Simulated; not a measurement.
# 1 layer of CoCl2: levels at named points

Take 1 layer of CoCl2 out of the relaxed bulk and relax. Aim: the gap, band edges and levels at named points of 1 layer of CoCl2.

Method: DFT PBE+D3(BJ), scalar-relativistic, plane waves, PAW.

That is the level of the relaxation; later steps name their own.

1 further run of the same task is left out (set aside as unsound or not needed).

## (1) Starting point

The structure is trigonal, space group R-3m (No. 166). The conventional cell has a = 3.495 Å, b = 3.495 Å, c = 18.681 Å, α = 90.00°, β = 90.00°, γ = 120.00°. Co (site symmetry -3m) is surrounded by 6 Cl at 2.42 Å. Cl (site symmetry 3m) is surrounded by 3 Co at 2.42 Å.

Structure file:

```xyz
3
Lattice="1.7475 1.0089 6.2271 -1.7475 1.0089 6.2271 0.0000 -2.0179 6.2271" Properties=species:S:1:pos:R:3 pbc="T T T"
Co    0.0000    0.0000    0.0000
Cl    0.0000    0.0000   11.1172
Cl    0.0000    0.0000    7.5639
```

This cell was relaxed beforehand with the same method: volume 21.96 Å³/atom, gap on the mesh 0.33 eV, site moments up to 2.5 μB.

## (2) Quick check of gap, pressure and forces, sheet

File input.yaml:

```yaml
crystal:
  lattice:
    - [3.4950526072, 0.0, 0.0]
    - [-1.7475263036, 3.0268043454, 0.0]
    - [0.0, 0.0, 31.3475630995]
  atoms:
    - { symbol: Cl, position: [0.3333333333, 0.6666666667, 0.4573526411], spin: 0.2 }
    - { symbol: Co, position: [0.6666666667, 0.3333333333, 0.5], spin: 2.75 }
    - { symbol: Cl, position: [0.0, 0.0, 0.5426473589], spin: 0.2 }
  periodic: [true, true, false]
basis:
  ecutwfc: 420
kpoints:
  mp_grid: { grid: [6, 6, 1] }
hamiltonian:
  xc: pbe
  dispersion: d3bj
scf:
  occupations: { method: gaussian, width: 0.1 }
  lower_state_search: "off"
output:
  forces: true
  stress: true
  eigenvalues: true
  populations: true
magnetization:
  spin_polarized: true
```

Run with:

```console
$ dft run input.yaml --threads 2 --pin off --max-ram 5120MiB --backend cpu --events-out ev --progress --plain --runs-dir out
```

The program printed, shortened:

```text
[...]
SCF converged after 20 iterations
Magnetization: 3.0000 μB (17.0000 up, 14.0000 down)
Absolute magnetization: 3.0364 μB (∫|ρ↑−ρ↓|, with the PAW one-centre terms)
Spin contamination: 0.0058 ħ² per cell (⟨S²⟩ above its minimum at these occupations)
Per-site moments (μB) at R_I (Å): [(0.17794378928760898, 0.9984779158305997), (2.498402896089554, 0.9984779158305997), (0.1779437892876088, 0.9984779158306001)]
Free energy (F): -7287.401212 eV
[...]
E sigma→0 (E₀):  -7287.400993 eV
Entropy (-TS):   -0.000439 eV (-0.146 meV/atom)
Fermi energy:    -6.031397 eV
[...]
--- Forces (eV/Å), atoms counted from 1 ---
  atom   1  Cl     0.00000000    -0.00000000    -0.03345056
  atom   2  Co     0.00000000    -0.00000000     0.00000000
  atom   3  Cl     0.00000000     0.00000000     0.03345056
[...]
--- 2D stress c σ (N/m, compression-positive) ---
        0.185306      -0.000000       0.000000
        0.000000       0.185306       0.000000
        0.000000       0.000000       0.000000
  P = ½ c Tr σ = 0.1853 N/m
--- Band table (eV; the first three rows and the last of 14) ---
[... band rows left out ...]
[...]
  ° read free of the cell's end (the report's vacuum.weakly_bound_levels)
--- Löwdin populations: 3 sites ---
  site symbol       q [e]    m [muB]
     0     Cl      7.4095     0.2530
     1     Co     16.0057     2.4986
     2     Cl      7.4095     0.2530
  spilling = 0.005659 (of n_electrons = 31.000000)
```

Run time: 19 s. Hardware: 2 threads of Intel Xeon at 2.50GHz (Skylake/Cascade Lake), shared host; peak memory 0.61 GiB.

Per atom:

```csv
atom,moment in the atom's sphere (μB),Löwdin electrons
Cl1,0.18,7.41
Co2,2.50,16.01
Cl3,0.18,7.41
```

The Löwdin counts miss 0.18 of the 31 electrons, which the atomic orbitals do not span, so they are no charges.

Read-out: largest force 0.03 eV/Å, gap on this mesh 0.33 eV. The gap decides the next run's mesh: 12×12×1 points and a smearing of 0.02 eV.

## (3) Relaxing cell and atoms, sheet

input.yaml: that of step 2 with these lines changed.

```diff
@@ -13,3 +13,3 @@
 kpoints:
-  mp_grid: { grid: [6, 6, 1] }
+  mp_grid: { grid: [12, 12, 1] }
 hamiltonian:
@@ -18,4 +18,3 @@
 scf:
-  occupations: { method: gaussian, width: 0.1 }
-  lower_state_search: "off"
+  occupations: { method: gaussian, width: 0.02 }
 output:
@@ -25,3 +24,12 @@
   populations: true
+  write_density: true
+  write_potential: true
+  elf: true
+  volumetric_format: npy
 magnetization:
   spin_polarized: true
+relax:
+  adjacent_minimum: "off"
+  f_tol: 0.005
+  max_steps: 80
+  cell: { stress_2d_tol: 0.02 }
```

Run with:

```console
$ dft run input.yaml --threads 2 --pin off --max-ram 5120MiB --backend cpu --events-out ev --progress --plain --runs-dir out
```

The program printed, shortened:

```text
Warning: RAYON_NUM_THREADS=2 ignored (pool sized by the plan → 2); use --threads N
[...]
Pseudopotentials: kind: paw
Pseudopotential: Cl, paw, valence charge 7, recommended cutoff 420 eV (normal), Cl.paw
Pseudopotential: Co, paw, valence charge 17, recommended cutoff 420 eV (normal), Co.paw
Functional definition: PBE
[...]
Crystal: 3 atoms, lattice volume = 331.621 Å³
Basis set: ecut = 420 eV, 6471 PW (Γ), exchange–correlation on 48×48×432 points (8 copies of the dense FFT grid, shifted against one another)
Bands: 22, of which v1, the nominal top of the filled ones, is band 16 counted from 1 (15 counted from 0)
Symmetry: 12 space group operations
[...]
WARN: dispersion: an atom stands within reach of a switch of its C6 between two reference coordination numbers of its element: through that C6 alone, e_disp changes by 0.025 eV or more while the distances to its neighbours run over a stretch of 0.05 Å that contains this geometry (sites [...]
WARN: The output density's exchange-correlation potential varies sharply where the density is thin. Do not read a vacuum level from v_tot or v_xc, or from such a field of the output density. On a cell that repeats whose density bears no net charge and no dipole along the vacuum's axis use [...]
  F+E_penalty+E_count = -7287.40174207 eV   max|allowed force component| = 2.737e-3 eV/Å   (the final SCF, on the basis selected at the relaxed cell)
  cell:  # Å, volume = 332.6288 Å³
    - [3.500360281600434, 0.0, -2.724328576688948e-85]
    - [-1.750180140800217, 3.031400926264027, 6.833526208156437e-85]
    - [-2.44348430651865e-84, 5.666499827853624e-84, 31.3475630995]
  atoms:
    - { symbol: Cl, position: [0.3333333333333333, 0.6666666666666666, 0.457276457980929] }
    - { symbol: Co, position: [0.6666666666666666, 0.3333333333333333, 0.5] }
    - { symbol: Cl, position: [5.05740563805315e-20, -4.646806055913351e-34, 0.5427235420190711] }
--- Löwdin populations: 3 sites ---
  site symbol       q [e]    m [muB]
     0     Cl      7.4106     0.2517
     1     Co     16.0040     2.5012
     2     Cl      7.4106     0.2517
  spilling = 0.005636 (of n_electrons = 31.000000)
```

It took 2.1 min on 2 threads of Intel Xeon at 2.50GHz (Skylake/Cascade Lake), shared host; peak memory 0.73 GiB.

Step by step:

```
step  E - E(step 1) (eV/cell)  largest force component (eV/Å)  pressure (GPa)  volume (Å³)
   1                   0.0000                          0.0337             n/a       331.62
   2                  -0.0002                          0.0095             n/a       332.03
   3                  -0.0002                          0.0027             n/a       332.63
   4                  -0.0003                          0.0027             n/a       332.63
```

Step 1 is the start. Step 4 repeats the geometry before it on a plane-wave basis chosen anew for that cell, so its energy need not be comparable with the rows above.

|  | before | after | change |
| --- | --- | --- | --- |
| a (Å) | 3.495 | 3.500 | +0.2 % |
| b (Å) | 3.495 | 3.500 | +0.2 % |
| shortest distance (Å) | 2.421 | 2.424 | +0.2 % |
| space group (0.01 Å) | P-3m1 | P-3m1 | same |

The run keeps the 12 symmetry operations of the start, so it could not have lowered the symmetry.

By site:

```csv
atom,moment in the atom's sphere (μB),Löwdin electrons
Cl1,0.18,7.41
Co2,2.50,16.00
Cl3,0.18,7.41
```

The Löwdin counts miss 0.17 of the 31 electrons, which the atomic orbitals do not span, so they are no charges.

Density in a lattice plane of the grid's cell (edges 3.50 and 31.35 Å, at 0.333 of the third edge), which holds Co.

Ten even steps from ' ' (-0.01 e/Å³) to '@' (51.50 e/Å³):
```
            
            
            
            
            
            
            
            
            
        @@  
            
            
            
            
            
            
            
            
            
            
```
Columns run along the first of these edges and rows up along the second, over one cell in 6 and 20 even steps from the bottom left corner. Atoms in the plane (fractional): Co at (0.67, 0.50).

ELF in the same plane.

Values, 12 rows by 6 columns:
```
0.00 0.00 0.00 0.00 0.00 0.00
0.00 0.00 0.00 0.00 0.00 0.00
0.00 0.00 0.00 0.00 0.00 0.00
0.00 0.00 0.00 0.00 0.00 0.00
0.23 0.41 0.23 0.02 0.00 0.02
0.09 0.10 0.09 0.44 0.98 0.44
0.23 0.41 0.23 0.02 0.00 0.02
0.00 0.00 0.00 0.00 0.00 0.00
0.00 0.00 0.00 0.00 0.00 0.00
0.00 0.00 0.00 0.00 0.00 0.00
0.00 0.00 0.00 0.00 0.00 0.00
0.00 0.00 0.00 0.00 0.00 0.00
```
Columns run along the first of these edges and rows up along the second, over one cell in 6 and 12 even steps from the bottom left corner. Atoms in the plane (fractional): Co at (0.67, 0.50).

Both are smooth fields of the valence electrons: close to the nuclei they are not physical.

Spin density (up less down) in a lattice plane of the grid's cell (edges 3.50 and 31.35 Å, at 0.333 of the third edge), which holds Co.

Ten even steps from '0' (0.00 e/Å³) to '9' (9.70 e/Å³):
```
000000
000000
000000
000000
000000
000000
000000
000000
000000
000090
000000
000000
000000
000000
000000
000000
000000
000000
000000
000000
```
Columns run along the first of these edges and rows up along the second, over one cell in 6 and 20 even steps from the bottom left corner. Atoms in the plane (fractional): Co at (0.67, 0.50).

The highest ELF values outside the cores: 0.90 beside Cl, off the lines to its neighbours, 0.8 Å from Cl; 0.88 in the shell around Cl, 0.7 Å from Cl.

## (4) Energy of exfoliation

Sheet less bulk: 36.9 meV/atom, which over the bulk's in-plane cell is 10.5 meV/Å².

## (5) Band edges over the whole zone

File input.yaml:

```yaml
crystal:
  lattice:
    - [3.5003602816, 0.0, 0.0]
    - [-1.7501801408, 3.0314009263, 0.0]
    - [0.0, 0.0, 31.3475630995]
  atoms:
    - { symbol: Cl, position: [0.3333333333, 0.6666666667, 0.457276458], spin: 0.2 }
    - { symbol: Co, position: [0.6666666667, 0.3333333333, 0.5], spin: 2.75 }
    - { symbol: Cl, position: [0.0, 0.0, 0.542723542], spin: 0.2 }
  periodic: [true, true, false]
basis:
  ecutwfc: 420
kpoints:
  mp_grid: { grid: [12, 12, 1] }
  band_path: { path: [VBM, CBM], npoints: 2 }
hamiltonian:
  xc: pbe
  dispersion: d3bj
scf:
  occupations: { method: gaussian, width: 0.02 }
output:
  forces: true
  stress: true
  eigenvalues: true
  populations: true
magnetization:
  spin_polarized: true
```

Run with:

```console
$ dft run input.yaml --threads 2 --pin off --max-ram 5120MiB --backend cpu --events-out ev --progress --plain --runs-dir out
```

The program printed, shortened:

```text
Warning: RAYON_NUM_THREADS=2 ignored (pool sized by the plan → 2); use --threads N
[...]
[... 4 set-up lines as earlier in the session ...]
[...]
Crystal: 3 atoms, lattice volume = 332.629 Å³
Basis set: ecut = 420 eV, 6483 PW (Γ), exchange–correlation on 48×48×432 points (8 copies of the dense FFT grid, shifted against one another)
[...]
WARN: dispersion: an atom stands within reach of a switch of its C6 between two reference coordination numbers of its element: through that C6 alone, e_disp changes by 0.025 eV or more while the distances to its neighbours run over a stretch of 0.05 Å that contains this geometry (sites [...]
  atom   2  Co     0.00000000    -0.00000000     0.00000000
  atom   3  Cl     0.00000000    -0.00000000    -0.00272769
[...]
--- 2D stress c σ (N/m, compression-positive) ---
        0.016916       0.000000       0.000000
        0.000000       0.016916       0.000000
        0.000000       0.000000       0.000000
  P = ½ c Tr σ = 0.0169 N/m
--- Band table (eV; the first three rows and the last of 38) ---
[... band rows left out ...]
[...]
  ° read free of the cell's end (the report's vacuum.weakly_bound_levels)
--- Löwdin populations: 3 sites ---
  site symbol       q [e]    m [muB]
     0     Cl      7.4106     0.2517
     1     Co     16.0040     2.5012
     2     Cl      7.4106     0.2517
  spilling = 0.005636 (of n_electrons = 31.000000)
```

Wall time 60 s (2 threads of Intel Xeon at 2.50GHz (Skylake/Cascade Lake), shared host); peak memory 0.71 GiB.

## (6) Levels with PBE+D3(BJ)

input.yaml: that of step 5 with these lines changed.

```diff
@@ -14,3 +14,36 @@
   mp_grid: { grid: [12, 12, 1] }
-  band_path: { path: [VBM, CBM], npoints: 2 }
+  band_path:
+    path:
+      - [0.0, 0.0, 0.0]
+      - [0.05, 0.0, 0.0]
+      - [0.1, 0.0, 0.0]
+      - [0.15, 0.0, 0.0]
+      - [0.2, 0.0, 0.0]
+      - [0.25, 0.0, 0.0]
+      - [0.3, 0.0, 0.0]
+      - [0.35, 0.0, 0.0]
+      - [0.4, 0.0, 0.0]
+      - [0.45, 0.0, 0.0]
+      - [0.5, 0.0, 0.0]
+      - [0.4833333333, 0.0333333333, 0.0]
+      - [0.4666666667, 0.0666666667, 0.0]
+      - [0.45, 0.1, 0.0]
+      - [0.4333333333, 0.1333333333, 0.0]
+      - [0.4166666667, 0.1666666667, 0.0]
+      - [0.4, 0.2, 0.0]
+      - [0.3833333333, 0.2333333333, 0.0]
+      - [0.3666666667, 0.2666666667, 0.0]
+      - [0.35, 0.3, 0.0]
+      - [0.3333333333, 0.3333333333, 0.0]
+      - [0.3, 0.3, 0.0]
+      - [0.2666666667, 0.2666666667, 0.0]
+      - [0.2333333333, 0.2333333333, 0.0]
+      - [0.2, 0.2, 0.0]
+      - [0.1666666667, 0.1666666667, 0.0]
+      - [0.1333333333, 0.1333333333, 0.0]
+      - [0.1, 0.1, 0.0]
+      - [0.0666666667, 0.0666666667, 0.0]
+      - [0.0333333333, 0.0333333333, 0.0]
+      - [0.0, 0.5, 0.0]
+    npoints: 1
 hamiltonian:
@@ -20,2 +53,3 @@
   occupations: { method: gaussian, width: 0.02 }
+  n_extra_bands: 6
 output:
@@ -25,2 +59,6 @@
   populations: true
+  write_density: true
+  write_potential: true
+  elf: true
+  volumetric_format: npy
 magnetization:
```

Run with:

```console
$ dft run input.yaml --threads 2 --pin off --max-ram 5120MiB --backend cpu --events-out ev --progress --plain --runs-dir out
```

The program printed, shortened:

```text
Warning: RAYON_NUM_THREADS=2 ignored (pool sized by the plan → 2); use --threads N
scf.n_extra_bands = 6 over 16 filled bands (N_el = 31.0): the run solves 22 bands
[...]
[... 4 set-up lines as earlier in the session ...]
[...]
Crystal: 3 atoms, lattice volume = 332.629 Å³
Basis set: ecut = 420 eV, 6483 PW (Γ), exchange–correlation on 48×48×432 points (8 copies of the dense FFT grid, shifted against one another)
Bands: 22, of which v1, the nominal top of the filled ones, is band 16 counted from 1 (15 counted from 0)
[... 1 set-up line as earlier in the session ...]
[...]
WARN: dispersion: an atom stands within reach of a switch of its C6 between two reference coordination numbers of its element: through that C6 alone, e_disp changes by 0.025 eV or more while the distances to its neighbours run over a stretch of 0.05 Å that contains this geometry (sites [...]
WARN: The output density's exchange-correlation potential varies sharply where the density is thin. Do not read a vacuum level from v_tot or v_xc, or from such a field of the output density. On a cell that repeats whose density bears no net charge and no dipole along the vacuum's axis use [...]
Fermi energy:    -6.056526 eV
[...]
--- Forces (eV/Å), atoms counted from 1 ---
  atom   1  Cl    -0.00000000     0.00000000     0.00273033
  atom   2  Co     0.00000000    -0.00000000     0.00000000
  atom   3  Cl     0.00000000    -0.00000000    -0.00273033
[...]
--- 2D stress c σ (N/m, compression-positive) ---
        0.016920      -0.000000       0.000000
        0.000000       0.016920       0.000000
        0.000000       0.000000       0.000000
  P = ½ c Tr σ = 0.0169 N/m
--- Band table (eV; the first three rows and the last of 38) ---
[... band rows left out ...]
[...]
  ° read free of the cell's end (the report's vacuum.weakly_bound_levels)
--- Löwdin populations: 3 sites ---
  site symbol       q [e]    m [muB]
     0     Cl      7.4106     0.2517
     1     Co     16.0040     2.5012
     2     Cl      7.4106     0.2517
  spilling = 0.005636 (of n_electrons = 31.000000)
```

Wall time 65 s (2 threads of Intel Xeon at 2.50GHz (Skylake/Cascade Lake), shared host); peak memory 0.71 GiB.

## (7) Band edges over the whole zone

File input.yaml:

```yaml
crystal:
  lattice:
    - [3.5003602816, 0.0, 0.0]
    - [-1.7501801408, 3.0314009263, 0.0]
    - [0.0, 0.0, 31.3475630995]
  atoms:
    - { symbol: Cl, position: [0.3333333333, 0.6666666667, 0.457276458], spin: 0.2 }
    - { symbol: Co, position: [0.6666666667, 0.3333333333, 0.5], spin: 2.75 }
    - { symbol: Cl, position: [0.0, 0.0, 0.542723542], spin: 0.2 }
  periodic: [true, true, false]
basis:
  ecutwfc: 420
kpoints:
  mp_grid: { grid: [12, 12, 1] }
  band_path: { path: [VBM, CBM], npoints: 2 }
hamiltonian:
  xc: pbe
  dispersion: d3bj
scf:
  occupations: { method: gaussian, width: 0.02 }
output:
  forces: false
  stress: false
  eigenvalues: true
  populations: true
magnetization:
  spin_polarized: true
checkpoint:
  read: start.run
  write: ck
  compress: false
  write_wavefunctions: false
  write_every: 100000
```

Run with:

```console
$ dft run input.yaml --threads 2 --pin off --max-ram 5120MiB --backend cpu --events-out ev --progress --plain --runs-dir out
```

The program printed, shortened:

```text
Warning: checkpoint.read: basis.xc_grid differs: saved 2, current 1 (points along each axis for each point of the dense box; where the key is left out runs that use forces, runs that use the stress, dielectric runs by a finite field, finite-displacement phonons, runs of [...]
Warning: RAYON_NUM_THREADS=2 ignored (pool sized by the plan → 2); use --threads N
[...]
[... 4 set-up lines as earlier in the session ...]
[...]
Crystal: 3 atoms, lattice volume = 332.629 Å³
Basis set: ecut = 420 eV, 6483 PW (Γ)
[...]
WARN: dispersion: an atom stands within reach of a switch of its C6 between two reference coordination numbers of its element: through that C6 alone, e_disp changes by 0.025 eV or more while the distances to its neighbours run over a stretch of 0.05 Å that contains this geometry (sites [...]
Magnetization: 3.0000 μB (17.0000 up, 14.0000 down)
Absolute magnetization: 3.0365 μB (∫|ρ↑−ρ↓|, with the PAW one-centre terms)
Spin contamination: 0.0058 ħ² per cell (⟨S²⟩ above its minimum at these occupations)
Per-site moments (μB) at R_I (Å): [(0.17733393900540173, 1.0000757805555953), (2.5007636281657017, 1.0000757805555947), (0.17733393900540123, 1.0000757805555947)]
Free energy (F): -7287.401761 eV
[...]
E sigma→0 (E₀):  -7287.401761 eV
Fermi energy:    -6.056555 eV
[...]
--- Band table (eV; the first three rows and the last of 38) ---
[... band rows left out ...]
[...]
  ° read free of the cell's end (the report's vacuum.weakly_bound_levels)
--- Löwdin populations: 3 sites ---
  site symbol       q [e]    m [muB]
     0     Cl      7.4106     0.2517
     1     Co     16.0040     2.5012
     2     Cl      7.4106     0.2517
  spilling = 0.005636 (of n_electrons = 31.000000)
```

Wall time 33 s (2 threads of Intel Xeon at 2.50GHz (Skylake/Cascade Lake), shared host); peak memory 0.65 GiB.

start.run is the saved state of the run that this one goes on from.

## (8) Points around the edges, for the masses

input.yaml: that of step 7 with these lines changed.

```diff
@@ -14,3 +14,2 @@
   mp_grid: { grid: [12, 12, 1] }
-  band_path: { path: [VBM, CBM], npoints: 2 }
 hamiltonian:
@@ -25,2 +24,19 @@
   populations: true
+  eigenstates:
+    kpoints:
+      - [0.0, 0.5, 0.0]
+      - [0.011141993, 0.494429004, 0.0]
+      - [-0.011141993, 0.505570996, 0.0]
+      - [0.0, 0.509649249, 0.0]
+      - [0.0, 0.490350751, 0.0]
+      - [0.007878579, 0.50288376, 0.0]
+      - [-0.007878579, 0.49711624, 0.0]
+      - [0.333333, 0.333333, 0.0]
+      - [0.344474993, 0.327762004, 0.0]
+      - [0.322191007, 0.338903996, 0.0]
+      - [0.333333, 0.342982249, 0.0]
+      - [0.333333, 0.323683751, 0.0]
+      - [0.341211579, 0.33621676, 0.0]
+      - [0.325454421, 0.33044924, 0.0]
+    e_range: [-1.836269, 1.836269]
 magnetization:
```

Run with:

```console
$ dft run input.yaml --threads 2 --pin off --max-ram 5120MiB --backend cpu --events-out ev --progress --plain --runs-dir out
```

The program printed, shortened:

```text
Warning: checkpoint.read: basis.xc_grid differs: saved 2, current 1 (points along each axis for each point of the dense box; where the key is left out runs that use forces, runs that use the stress, dielectric runs by a finite field, finite-displacement phonons, runs of [...]
Warning: RAYON_NUM_THREADS=2 ignored (pool sized by the plan → 2); use --threads N
[...]
[... 4 set-up lines as earlier in the session ...]
[...]
Crystal: 3 atoms, lattice volume = 332.629 Å³
Basis set: ecut = 420 eV, 6483 PW (Γ)
[...]
WARN: dispersion: an atom stands within reach of a switch of its C6 between two reference coordination numbers of its element: through that C6 alone, e_disp changes by 0.025 eV or more while the distances to its neighbours run over a stretch of 0.05 Å that contains this geometry (sites [...]
Magnetization: 3.0000 μB (17.0000 up, 14.0000 down)
Absolute magnetization: 3.0365 μB (∫|ρ↑−ρ↓|, with the PAW one-centre terms)
Spin contamination: 0.0058 ħ² per cell (⟨S²⟩ above its minimum at these occupations)
Per-site moments (μB) at R_I (Å): [(0.17733393900540173, 1.0000757805555953), (2.5007636281657017, 1.0000757805555947), (0.17733393900540123, 1.0000757805555947)]
Free energy (F): -7287.401761 eV
[...]
E sigma→0 (E₀):  -7287.401761 eV
Fermi energy:    -6.056555 eV
[...]
--- Band table (eV; the first three rows and the last of 38) ---
[... band rows left out ...]
[...]
  ° read free of the cell's end (the report's vacuum.weakly_bound_levels)
--- Löwdin populations: 3 sites ---
  site symbol       q [e]    m [muB]
     0     Cl      7.4106     0.2517
     1     Co     16.0040     2.5012
     2     Cl      7.4106     0.2517
  spilling = 0.005636 (of n_electrons = 31.000000)
```

Wall time 34 s (2 threads of Intel Xeon at 2.50GHz (Skylake/Cascade Lake), shared host); peak memory 0.65 GiB.

(Part 1 of 3 ends here.)
